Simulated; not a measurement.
# Al2CrN3: what a guessed cell relaxes into

The task: take a trial cell of Al2CrN3 to zero force and stress.

Method: DFT PBE, scalar-relativistic, plane waves, PAW.

1 further run of the same task is left out (it didn't finish).

**1. The structure to begin with**

The structure is trigonal, space group P3m1 (No. 156). Conventional cell: a = 3.264 Å, b = 3.264 Å, c = 7.995 Å, α = 90.00°, β = 90.00°, γ = 120.00°. Around Al (site symmetry 3m) lie 4 N at 2.00 Å. Cr (site symmetry 3m) is surrounded by 4 N at 2.00 Å. N (site symmetry 3m) is surrounded by 3 Al at 2.00 Å and 1 Cr at 2.00 Å. N (site symmetry 3m) is surrounded by 3 Cr at 2.00 Å and 1 Al at 2.00 Å. Around N (site symmetry 3m) lie 4 Al at 2.00 Å.

As a file:

```
Al Cr N
1.0
     3.26398    0.00000    0.00000
    -1.63199    2.82669    0.00000
     0.00000    0.00000    7.99509
Al Cr N
2 1 3
Direct
  0.00000 0.00000 0.00000
  0.66667 0.33333 0.33333
  0.33333 0.66667 0.66667
  0.33333 0.66667 0.91667
  0.66667 0.33333 0.58333
  0.00000 0.00000 0.25000
```

The start is an ordering of an alloy on its end members' structure types: elements ordered on the sites of the AlN type, Cr/Al on Al (P3m1, No. 156).

**2. Probe: one point on a coarse mesh**

Contents of input.yaml:

```yaml
crystal:
  lattice:
    - [3.26398034, 0.0, 0.0]
    - [-1.63199017, 2.82668989, 0.0]
    - [0.0, 0.0, 7.99508637]
  atoms:
    - { symbol: Al, position: [0.0, 0.0, 0.0] }
    - { symbol: Al, position: [0.66666667, 0.33333333, 0.33333333] }
    - { symbol: Cr, position: [0.33333333, 0.66666667, 0.66666667], spin: 3.0 }
    - { symbol: "N", position: [0.33333333, 0.66666667, 0.91666667] }
    - { symbol: "N", position: [0.66666667, 0.33333333, 0.58333333] }
    - { symbol: "N", position: [0.0, 0.0, 0.25] }
basis:
  ecutwfc: 420
kpoints:
  mp_grid: { grid: [6, 6, 2] }
hamiltonian:
  xc: pbe
scf:
  occupations: { method: gaussian, width: 0.1 }
  lower_state_search: "off"
output:
  forces: true
  stress: true
  eigenvalues: true
  populations: true
magnetization:
  spin_polarized: true
```

Run with:

```bash
dft run input.yaml --threads 1 --pin off --max-ram 2560MiB --backend cpu --events-out ev --progress --plain --runs-dir out
```

The program printed:

```text
[... 48 lines left out ...]
SCF 1 converged in 15 iterations: F = -5609.838489 eV  dr2 = 3.50e-8
SCF converged after 15 iterations
Magnetization: 2.9626 μB (18.9813 up, 16.0187 down)
Absolute magnetization: 3.2677 μB (∫|ρ↑−ρ↓|, with the PAW one-centre terms)
Spin contamination: 0.0606 ħ² per cell (⟨S²⟩ above its minimum at these occupations)
Per-site moments (μB) at R_I (Å): [(0.0101180921979536, 0.8244932773984001), (0.006456902444523733, 0.8244932773984), (2.2972237967306195, 0.8244932819062499), (0.013180389949256764, 0.8244932773984001), (-0.12513559345273106, 0.8244932819062499), (0.009906882063995705, 0.8244932773984)]
Free energy (F): -5609.838489 eV
Harris-Foulkes:  -5609.838489 eV  (|F-HF|=2.31e-8)
Internal energy: -5609.825707 eV  (E = F + TS)
E sigma→0 (E₀):  -5609.832098 eV
Entropy (-TS):   -0.012782 eV (-2.130 meV/atom)
Fermi energy:    8.923319 eV
--- Per-component energies (eV) ---
  E_band       = -265.391810
  E_kinetic    = 772.240358
  E_local      = -3339.224351  (includes V_loc(G=0)·N_el)
  E_nonlocal   = 235.030122
  E_hartree    = 1415.768137
  E_xc         = -396.707644
  E_vxc        = -461.549664  (∫ρ·V_xc dr)
  E_paw        = -2511.312667  (= ΣΔE_a)
  E_vpaw       = -303.418967  (= ΣTr[D̂ρ^β])
  E_aug_tail   = 0.000647  (compensation charges beyond the density's cutoff)
  E_ewald      = -1785.620309
  E_smearing   = -0.012782  (= −TS)
  E_closure    = -0.000000  (closes the sum)
  Σ components = -5609.838489   (vs F -5609.838489, Δ=0.00e0)
--- Forces (eV/Å), atoms counted from 1 ---
  atom   1  Al     0.00000000     0.00000000    -0.14779988
  atom   2  Al     0.00000000     0.00000000    -0.28834101
  atom   3  Cr     0.00000000     0.00000000    -0.28494073
  atom   4  N     -0.00000000     0.00000000     0.96481153
  atom   5  N      0.00000000    -0.00000000    -0.36507325
  atom   6  N     -0.00000000     0.00000000     0.12143562
  max |Σ_I F_I| component: 9.23e-5 eV/Å
--- Stress (GPa, compression-positive) ---
      -19.358407       0.000000       0.000000
        0.000000     -19.358407       0.000000
        0.000000       0.000000     -15.138933
  P = ⅓ Tr σ = -17.9519 GPa (-179.519 kbar)
--- Band table (eV; the first three rows and the last of 28) ---
  k-point 0 ↑: bands = ["-64.5272", "-35.8586", "-35.8586", "-35.8489", "-7.2587", "-6.2667", "-6.1240", "2.0156", "3.3041", "4.0855", "4.0855", "5.5157", "5.9996", "5.9996", "6.4256", "6.4256", "7.6941", "7.6941", "9.6720", "10.1362", "11.2171", "11.2171", "12.4424", "13.2850", "16.3330"]
  k-point 1 ↑: bands = ["-64.5272", "-35.8586", "-35.8586", "-35.8489", "-7.0752", "-6.7761", "-5.7777", "1.8326", "3.5826", "4.0863", "4.0863", "5.3445", "5.9781", "5.9781", "6.4547", "6.4547", "7.6890", "7.6890", "9.4941", "10.9427", "11.2090", "11.2090", "11.6159", "13.5248", "15.7857"]
  k-point 2 ↑: bands = ["-64.5259", "-35.8749", "-35.8625", "-35.8468", "-6.9824", "-6.0762", "-5.9488", "2.2050", "3.3180", "3.8956", "4.2515", "4.9340", "5.3712", "5.6325", "5.7880", "6.2297", "7.4577", "7.6420", "9.6607", "10.4317", "10.9224", "11.2022", "13.0644", "13.6463", "15.8381"]
  k-point 13 ↓: bands = ["-61.6535", "-33.1192", "-33.1039", "-32.9970", "-5.6956", "-5.4261", "-5.2798", "2.5252", "2.8564", "3.2594", "4.0090", "4.0200", "4.8511", "4.9866", "5.4926", "5.5128", "8.9316", "10.1082", "10.3887", "10.9855", "11.4810", "12.9699", "14.1912", "15.3260", "15.9772"]
--- Löwdin populations: 6 sites ---
  site symbol       q [e]    m [muB]
     0     Al      2.0483     0.0472
     1     Al      2.0449     0.0545
     2     Cr     12.9758     2.8971
     3      N      5.9260     0.0349
     4      N      5.8226    -0.1490
     5      N      5.9575     0.0170
  spilling = 0.006426 (of n_electrons = 35.000000)
```

It took 17 s on 1 thread of Intel Xeon at 2.50GHz (Skylake/Cascade Lake), shared host; peak memory 0.36 GiB.

Per atom:

| atom | moment in the atom's sphere (μB) | Löwdin electrons |
| --- | --- | --- |
| Al1 | 0.01 | 2.05 |
| Al2 | 0.01 | 2.04 |
| Cr3 | 2.30 | 12.98 |
| N4 | 0.01 | 5.93 |
| N5 | -0.13 | 5.82 |
| N6 | 0.01 | 5.96 |

The Löwdin counts miss 0.22 of the 35 electrons, which the atomic orbitals do not span, so they are no charges.

The probe gives pressure -18.0 GPa, largest force 0.96 eV/Å, gap on this mesh none (metal). A cheap, loose relaxation comes first.

**3. Rough relaxation on the coarse mesh**

Changes to input.yaml since step 2:

```diff
@@ -28 +28,6 @@
   spin_polarized: true
+relax:
+  adjacent_minimum: "off"
+  f_tol: 0.04
+  max_steps: 70
+  cell: { stress_tol: 0.4 }
```

Run with:

```bash
dft run input.yaml --threads 1 --pin off --max-ram 2560MiB --backend cpu --events-out ev --progress --plain --runs-dir out
```

The program printed:

```text
Warning: RAYON_NUM_THREADS=1 ignored (pool sized by the plan → 1); use --threads N
Engine: dft, x86_64-unknown-linux-gnu
Pseudopotentials: kind: paw
Pseudopotential: Al, paw, valence charge 3, recommended cutoff 420 eV (normal), Al.paw
Pseudopotential: Cr, paw, valence charge 14, recommended cutoff 420 eV (normal), Cr.paw
Pseudopotential: N, paw, valence charge 5, recommended cutoff 420 eV (normal), N.paw
Functional definition: PBE
  parameter kappa = 0.804
  parameter beta = 0.06672455060314922
  exchange = pbe_x(kappa = kappa, mu = beta*pi^2/3)
  correlation = pbe_c(beta = beta)
Crystal: 6 atoms, lattice volume = 73.765 Å³
Basis set: ecut = 420 eV, 1515 PW (Γ), exchange–correlation on 48×48×108 points (8 copies of the dense FFT grid, shifted against one another)
Bands: 25, of which v1, the nominal top of the filled ones, is band 18 counted from 1 (17 counted from 0)
Symmetry: 6 space group operations
Space group: P3m1 (ITA 156), of the structure as read, at distance tolerance 4.2e-5 Å
Magnetic group: BNS 156.49 (UNI 1279), of the structure as read, at distance tolerance 4.2e-5 Å
k-points: 14 of 72 (time reversal used)
Non-local potential: Al, projectors of the file, l = 0: 2, l = 1: 2, l = 2: 1
Non-local potential: Cr, projectors of the file, l = 0: 3, l = 1: 2, l = 2: 3, l = 3: 1
Non-local potential: N, projectors of the file, l = 0: 2, l = 1: 2, l = 2: 1
PAW form: soft (Blöchl's): semilocal exchange-correlation on the pseudo side does not see the compensation charge
PAW one-centre angular grid: Al, 110 points (default); XC on 64 Gauss nodes
PAW one-centre angular grid: Cr, 590 points (default); XC on 64 Gauss nodes
PAW one-centre angular grid: N, 110 points (default); XC on 64 Gauss nodes
Initial density: superposition of atomic densities (chi_scale 0.1, normalization cell, long waves kept (reshape's long-wave potential 0.76 eV rms))
Starting moments: Σ|m| = 3 μB on 1 of 6 sites
Initial wavefunctions: pseudopotential atomic-orbital guess
Functional: x = pbe(κ = 0.804, μ = 0.2195149727645171), c = pbe(β = 0.06672455060314922)
SCF iter   1: F=—  HF=-5612.213666 eV  |F-HF|=—  |Δ(HF+E_count)|=         —  Δρ=5.50e-2 (↑4.84e-2 ↓5.50e-2)  dr2=1.05e1  dr2_m=1.41e-1  M=2.946 μB ∫|m|=3.089 μB  β_m=0.30  ethr=3.10e-3  ⟨swp⟩=5.9  Hψ=3087  notcnv=0
preconditioner: auto → Kerker (q_TF=auto, 2.410 Å⁻¹)  [metal: Δε(μ)=0.033 eV  Ē_g=10.195 eV  σ=0.100 eV  W_gap=0.19  n_scr=24 (ndim 8)  ℏωp=22.5 eV  f_vac=0.000  D(μ)=3.45/eV (n_scr^D=36)]
spin=Collinear: Kerker preconditioning applied to the charge; magnetization (m = ρ↑ − ρ↓) channel mixes plain (no charge-response kernel on spin).
SCF iter   2: F=—  HF=-5610.663292 eV  |F-HF|=—  |Δ(HF+E_count)|=    1.55e0  Δρ=3.04e-2 (↑3.04e-2 ↓2.79e-2)  dr2=3.90e0  dr2_m=1.05e-1  M=2.891 μB ∫|m|=3.104 μB  β_m=0.30  ethr=3.10e-3  ⟨swp⟩=2.1  Hψ=1433  notcnv=0  defer=52
Mixer restart at iter 2: flushing history
spin-set hold released at iteration 2 (the charge has settled, or the pull on large starting moments outlasts its swing): the magnetisation degrees of freedom join the quasi-Newton model from the next iteration; the mixer history was flushed
SCF iter   3: F=—  HF=-5610.269746 eV  |F-HF|=—  |Δ(HF+E_count)|=   3.94e-1  Δρ=2.07e-2 (↑2.07e-2 ↓2.07e-2)  dr2=2.22e0  dr2_m=4.63e-2  M=2.891 μB ∫|m|=3.114 μB  β_m=0.61  ethr=3.10e-3  ⟨swp⟩=2.3  Hψ=1067  notcnv=0  defer=53
SCF iter   4: F=—  HF=-5609.928221 eV  |F-HF|=—  |Δ(HF+E_count)|=   3.42e-1  Δρ=7.37e-3 (↑7.37e-3 ↓6.43e-3)  dr2=4.78e-1  dr2_m=2.14e-3  M=2.890 μB ∫|m|=3.164 μB  β_m=0.70  ethr=3.10e-3  ⟨swp⟩=2.1  Hψ=1100  notcnv=0  defer=53
SCF iter   5: F=—  HF=-5609.891456 eV  |F-HF|=—  |Δ(HF+E_count)|=   3.68e-2  Δρ=1.00e-2 (↑1.00e-2 ↓6.68e-3)  dr2=2.46e-1  dr2_m=2.65e-3  M=2.921 μB ∫|m|=3.189 μB  β_m=0.55  ethr=1.37e-3  ⟨swp⟩=2.2  Hψ=1090  notcnv=0  defer=44
SCF iter   6: F=—  HF=-5609.854820 eV  |F-HF|=—  |Δ(HF+E_count)|=   3.66e-2  Δρ=2.56e-3 (↑2.56e-3 ↓2.19e-3)  dr2=7.18e-2  dr2_m=4.73e-4  M=2.913 μB ∫|m|=3.206 μB  β_m=0.70  ethr=7.01e-4  ⟨swp⟩=2.7  Hψ=1153  notcnv=0  defer=44
SCF iter   7: F=—  HF=-5609.842545 eV  |F-HF|=—  |Δ(HF+E_count)|=   1.23e-2  Δρ=1.81e-3 (↑1.81e-3 ↓1.30e-3)  dr2=1.59e-2  dr2_m=2.34e-4  M=2.936 μB ∫|m|=3.235 μB  β_m=0.75  ethr=2.05e-4  ⟨swp⟩=1.6  Hψ=861  notcnv=0  defer=44
SCF iter   8: F=—  HF=-5609.839320 eV  |F-HF|=—  |Δ(HF+E_count)|=   3.22e-3  Δρ=1.17e-3 (↑1.17e-3 ↓4.84e-4)  dr2=2.74e-3  dr2_m=2.22e-4  M=2.953 μB ∫|m|=3.255 μB  β_m=0.86  ethr=4.55e-5  ⟨swp⟩=2.1  Hψ=1114  notcnv=0  defer=44
SCF iter   9: F=—  HF=-5609.839144 eV  |F-HF|=—  |Δ(HF+E_count)|=   1.76e-4  Δρ=3.38e-4 (↑2.99e-4 ↓3.38e-4)  dr2=5.25e-4  dr2_m=1.23e-6  M=2.962 μB ∫|m|=3.265 μB  β_m=0.93  ethr=7.82e-6  ⟨swp⟩=2.7  Hψ=1030  notcnv=0  defer=44
SCF iter  10: F=—  HF=-5609.839095 eV  |F-HF|=—  |Δ(HF+E_count)|=   4.88e-5  Δρ=1.27e-4 (↑1.27e-4 ↓9.16e-5)  dr2=7.53e-5  dr2_m=1.03e-6  M=2.962 μB ∫|m|=3.266 μB  β_m=0.96  ethr=1.50e-6  ⟨swp⟩=1.6  Hψ=845  notcnv=0  defer=44
SCF iter  11: F=—  HF=-5609.838496 eV  |F-HF|=—  |Δ(HF+E_count)|=   6.00e-4  Δρ=7.56e-5 (↑7.56e-5 ↓6.36e-5)  dr2=3.60e-5  dr2_m=1.00e-7  M=2.963 μB ∫|m|=3.267 μB  β_m=0.91  ethr=2.15e-7  ⟨swp⟩=2.2  Hψ=988  notcnv=0  defer=44
SCF iter  12: F=—  HF=-5609.838491 eV  |F-HF|=—  |Δ(HF+E_count)|=   4.73e-6  Δρ=4.01e-5 (↑4.01e-5 ↓3.92e-5)  dr2=7.26e-6  dr2_m=2.10e-8  M=2.963 μB ∫|m|=3.267 μB  β_m=0.82  ethr=1.03e-7  ⟨swp⟩=2.5  Hψ=947  notcnv=0  defer=44
SCF iter  13: F=—  HF=-5609.838489 eV  |F-HF|=—  |Δ(HF+E_count)|=   1.71e-6  Δρ=1.95e-5 (↑1.95e-5 ↓1.20e-5)  dr2=1.34e-6  dr2_m=4.01e-8  M=2.963 μB ∫|m|=3.267 μB  β_m=0.89  ethr=2.07e-8  ⟨swp⟩=2.0  Hψ=970  notcnv=0  defer=44
SCF iter  14: F=—  HF=-5609.838489 eV  |F-HF|=—  |Δ(HF+E_count)|=   5.72e-8  Δρ=5.24e-6 (↑4.67e-6 ↓5.24e-6)  dr2=2.24e-7  dr2_m=2.32e-9  M=2.963 μB ∫|m|=3.267 μB  β_m=0.94  ethr=3.82e-9  ⟨swp⟩=2.5  Hψ=943  notcnv=0  defer=44
SCF iter  15: F=-5609.838489 eV  HF=-5609.838489 eV  |F-HF|=2.31e-8  |Δ(HF+E_count)|=   8.22e-9  Δρ=4.28e-6 (↑4.28e-6 ↓1.84e-6)  dr2=3.50e-8  dr2_m=1.48e-9  M=2.963 μB ∫|m|=3.267 μB  ethr=2.86e-10  ⟨swp⟩=9.1  Hψ=2506  notcnv=0
SCF 1 converged in 15 iterations: F = -5609.838489 eV  dr2 = 3.50e-8
relax step   1: F+E_penalty+E_count = -5609.83848900 eV  Δ(F+E_penalty+E_count) = +0.000e0 eV  max|allowed force component| = 9.648e-1 eV/Å  Δτ_max = 0.0000 Å  P = -17.952 GPa  Ω = 73.765 Å³  (15 SCF iters, dr2 threshold 1.00e-7 eV, accepted)
[... 19 lines left out ...]
relax step   2: F+E_penalty+E_count = -5610.32693514 eV  Δ(F+E_penalty+E_count) = -4.884e-1 eV  max|allowed force component| = 6.091e-1 eV/Å  Δτ_max = 0.0308 Å  P = -8.591 GPa  Ω = 68.637 Å³  energy of the carried Pulay correction = +1.385e-2 eV  (10 SCF iters, dr2 threshold 6.00e-7 eV, accepted)
[... 24 lines left out ...]
relax step   3: F+E_penalty+E_count = -5610.47923001 eV  Δ(F+E_penalty+E_count) = -1.523e-1 eV  max|allowed force component| = 3.960e-1 eV/Å  Δτ_max = 0.0341 Å  P = -0.241 GPa  Ω = 64.457 Å³  energy of the carried Pulay correction = +2.590e-2 eV  (16 SCF iters, dr2 threshold 6.00e-7 eV, accepted)
[... 13 lines left out ...]
relax step   4: F+E_penalty+E_count = -5610.48753417 eV  Δ(F+E_penalty+E_count) = -8.304e-3 eV  max|allowed force component| = 1.578e-1 eV/Å  Δτ_max = 0.0228 Å  P = +0.676 GPa  Ω = 64.160 Å³  energy of the carried Pulay correction = +2.678e-2 eV  (8 SCF iters, dr2 threshold 6.00e-7 eV, accepted)
[... 12 lines left out ...]
relax step   5: F+E_penalty+E_count = -5610.48879389 eV  Δ(F+E_penalty+E_count) = -1.260e-3 eV  max|allowed force component| = 9.355e-2 eV/Å  Δτ_max = 0.0080 Å  P = -0.091 GPa  Ω = 64.435 Å³  energy of the carried Pulay correction = +2.596e-2 eV  (7 SCF iters, dr2 threshold 6.00e-7 eV, accepted)
[... 11 lines left out ...]
relax step   6: F+E_penalty+E_count = -5610.48918044 eV  Δ(F+E_penalty+E_count) = -3.866e-4 eV  max|allowed force component| = 2.029e-2 eV/Å  Δτ_max = 0.0043 Å  P = +0.034 GPa  Ω = 64.408 Å³  energy of the carried Pulay correction = +2.604e-2 eV  (6 SCF iters, dr2 threshold 5.47e-7 eV, accepted)
[... 13 lines left out ...]
relax step   7: F+E_penalty+E_count = -5610.47557187 eV  Δ(F+E_penalty+E_count) = +1.361e-2 eV  max|allowed force component| = 2.016e-2 eV/Å  Δτ_max = 0.0000 Å  P = -0.350 GPa  Ω = 64.408 Å³  stress off target by 3.91e-1 GPa  SCF on the basis re-selected at this cell (its energy is not comparable with the rows above)  (8 SCF iters)
basis re-selected at this cell: Δ(F+E_penalty+E_count) = +1.361e-2 eV, ΔP = -0.384 GPa vs the last step (what re-selecting the basis moved, of the pressure what is left beyond the Pulay correction that the steps carried, after the strain that the cell walked since its last selection, with what the two solves' SCF thresholds leave and, on support functions, any second-order correction that the steps lacked; it is no measure of the basis error at this ecutwfc). This SCF's stress stands 3.91e-1 GPa from its target on what of the cell is left free (relax.cell.stress_tol is 4.00e-1 GPa) and its largest allowed force component is 2.02e-2 eV/Å (relax.f_tol is 4.00e-2 eV/Å): within both
SCF converged after 8 iterations
Magnetization: 1.9379 μB (18.4689 up, 16.5311 down)
Absolute magnetization: 2.1545 μB (∫|ρ↑−ρ↓|, with the PAW one-centre terms)
Spin contamination: 0.0455 ħ² per cell (⟨S²⟩ above its minimum at these occupations)
Per-site moments (μB) at R_I (Å): [(0.00460856775840884, 0.7780251678415295), (0.0025090724219199454, 0.7822305755838164), (1.5781539638975601, 0.7903654503128437), (0.003953308734262124, 0.7780251678415295), (-0.06941037556678994, 0.7903654503128437), (0.0008139826678437339, 0.7822305755838164)]
Free energy (F): -5610.475572 eV
Harris-Foulkes:  -5610.475572 eV  (|F-HF|=3.81e-10)
Internal energy: -5610.471048 eV  (E = F + TS)
E sigma→0 (E₀):  -5610.473310 eV
Entropy (-TS):   -0.004524 eV (-0.754 meV/atom)
Fermi energy:    10.584759 eV
--- Per-component energies (eV) ---
  E_band       = -217.709785
  E_kinetic    = 788.062472
  E_local      = -3200.725534  (includes V_loc(G=0)·N_el)
  E_nonlocal   = 236.647847
  E_hartree    = 1365.624013
  E_xc         = -401.533279
  E_vxc        = -467.928034  (∫ρ·V_xc dr)
  E_paw        = -2512.840044  (= ΣΔE_a)
  E_vpaw       = -305.015924  (= ΣTr[D̂ρ^β])
  E_aug_tail   = 0.000697  (compensation charges beyond the density's cutoff)
  E_ewald      = -1885.707220
  E_smearing   = -0.004524  (= −TS)
  E_closure    = 0.000000  (closes the sum)
  Σ components = -5610.475572   (vs F -5610.475572, Δ=0.00e0)
--- Forces (eV/Å), atoms counted from 1 ---
  atom   1  Al     0.00000000     0.00000000    -0.01308470
  atom   2  Al     0.00000000     0.00000000    -0.01015248
  atom   3  Cr     0.00000000     0.00000000    -0.00865897
  atom   4  N      0.00000000    -0.00000000     0.02016815
  atom   5  N      0.00000000    -0.00000000     0.00503870
  atom   6  N      0.00000000    -0.00000000     0.00672037
  max |Σ_I F_I| component: 3.11e-5 eV/Å
--- Stress (GPa, compression-positive) ---
       -0.391259      -0.000000       0.000000
       -0.000000      -0.391259       0.000000
        0.000000       0.000000      -0.266934
  P = ⅓ Tr σ = -0.3498 GPa (-3.498 kbar)
--- Band table (eV; the first three rows and the last of 28) ---
  k-point 0 ↑: bands = ["-62.4827", "-33.9876", "-33.7279", "-33.7279", "-6.4917", "-5.3022", "-5.0677", "3.1081", "4.5209", "5.4596", "5.4596", "7.0150", "7.4776", "7.4776", "7.8684", "7.8684", "9.4969", "9.4969", "12.0945", "12.5383", "13.6714", "13.6714", "15.2727", "15.9492", "18.8970"]
  k-point 1 ↑: bands = ["-62.4828", "-33.9876", "-33.7279", "-33.7279", "-6.3086", "-5.8494", "-4.6724", "2.8622", "4.8840", "5.4603", "5.4603", "6.8122", "7.4493", "7.4493", "7.9040", "7.9040", "9.4908", "9.4908", "11.8149", "13.5674", "13.6624", "13.6624", "14.2162", "16.3157", "18.3075"]
  k-point 2 ↑: bands = ["-62.4799", "-33.9840", "-33.7574", "-33.7349", "-6.1583", "-5.0669", "-4.8522", "3.3354", "4.5478", "5.2476", "5.6319", "6.2769", "6.7787", "7.1257", "7.2126", "7.6810", "9.2984", "9.4750", "11.7609", "12.9556", "13.3810", "13.7466", "15.5161", "16.3546", "18.4323"]
  k-point 13 ↓: bands = ["-60.4588", "-31.9884", "-31.8695", "-31.8439", "-4.4210", "-4.2469", "-4.1074", "3.5893", "4.0577", "4.2093", "5.0598", "5.1493", "6.0579", "6.3271", "6.8505", "6.8961", "9.9964", "11.2387", "11.6846", "12.6033", "13.2461", "14.8967", "16.0253", "17.8099", "18.3789"]
--- Relaxed structure (6 steps of the walk, 6 accepted, 1 SCFs on fresh bases) ---
  F+E_penalty+E_count = -5610.47557187 eV   max|allowed force component| = 2.016e-2 eV/Å   (the final SCF, on the basis selected at the relaxed cell)
  cell:  # Å, volume = 64.4080 Å³
    - [3.1087988660139154, 7.99411628039637e-34, -6.395293024317095e-33]
    - [-1.5543994330069577, 2.6922987932243063, 3.284185359403923e-33]
    - [-1.5665204683185773e-32, 2.4476882317477775e-34, 7.695272170223062]
  atoms:
    - { symbol: Al, position: [-4.006921479326371e-34, -1.9493824139523367e-34, -0.0011281872274692315] }
    - { symbol: Al, position: [0.6666666666666667, 0.33333333333333337, 0.32887556188742706] }
    - { symbol: Cr, position: [0.33333333333333337, 0.6666666666666667, 0.6682414922564919] }
    - { symbol: N, position: [0.33333333333333337, 0.6666666666666667, 0.9235556264521106] }
    - { symbol: N, position: [0.6666666666666667, 0.33333333333333337, 0.581101755427667] }
    - { symbol: N, position: [-2.6484089944744165e-36, 1.6844178139976497e-34, 0.24935375120377315] }
--- Löwdin populations: 6 sites ---
  site symbol       q [e]    m [muB]
     0     Al      1.9940     0.0148
     1     Al      1.9883     0.0159
     2     Cr     13.0793     1.9837
     3      N      5.9369     0.0065
     4      N      5.7585    -0.0958
     5      N      6.0194     0.0003
  spilling = 0.006388 (of n_electrons = 35.000000)
```

It took 1.7 min on 1 thread of Intel Xeon at 2.50GHz (Skylake/Cascade Lake), shared host; peak memory 0.41 GiB.

Relaxation path:

| step | energy from step 1 (eV/cell) | largest force component (eV/Å) | pressure (GPa) | volume (Å³) |
| --- | --- | --- | --- | --- |
| 1 | 0.0000 | 0.9648 | -17.95 | 73.76 |
| 2 | -0.4884 | 0.6091 | -8.59 | 68.64 |
| 3 | -0.6407 | 0.3960 | -0.24 | 64.46 |
| 4 | -0.6490 | 0.1578 | 0.68 | 64.16 |
| 5 | -0.6503 | 0.0935 | -0.09 | 64.43 |
| 6 | -0.6507 | 0.0203 | 0.03 | 64.41 |
| 7 | -0.6371 | 0.0202 | -0.35 | 64.41 |

Step 1 is the start. Step 7 repeats the geometry before it on a plane-wave basis chosen anew for that cell, so its energy need not be comparable with the rows above.

|  | before | after | change |
| --- | --- | --- | --- |
| a (Å) | 3.264 | 3.109 | -4.8 % |
| b (Å) | 3.264 | 3.109 | -4.8 % |
| c (Å) | 7.995 | 7.695 | -3.7 % |
| volume (Å³/atom) | 12.29 | 10.73 | -12.7 % |
| shortest distance (Å) | 1.999 | 1.886 | -5.6 % |
| space group (0.01 Å) | P3m1 | P3m1 | same |

The run keeps the 6 symmetry operations of the start, so it could not have lowered the symmetry.

Site by site:

| atom | moment in the atom's sphere (μB) | Löwdin electrons |
| --- | --- | --- |
| Al1 | 0.00 | 1.99 |
| Al2 | 0.00 | 1.99 |
| Cr3 | 1.58 | 13.08 |
| N4 | 0.00 | 5.94 |
| N5 | -0.07 | 5.76 |
| N6 | 0.00 | 6.02 |

The Löwdin counts miss 0.22 of the 35 electrons, which the atomic orbitals do not span, so they are no charges.

[end of part 1 of 2]
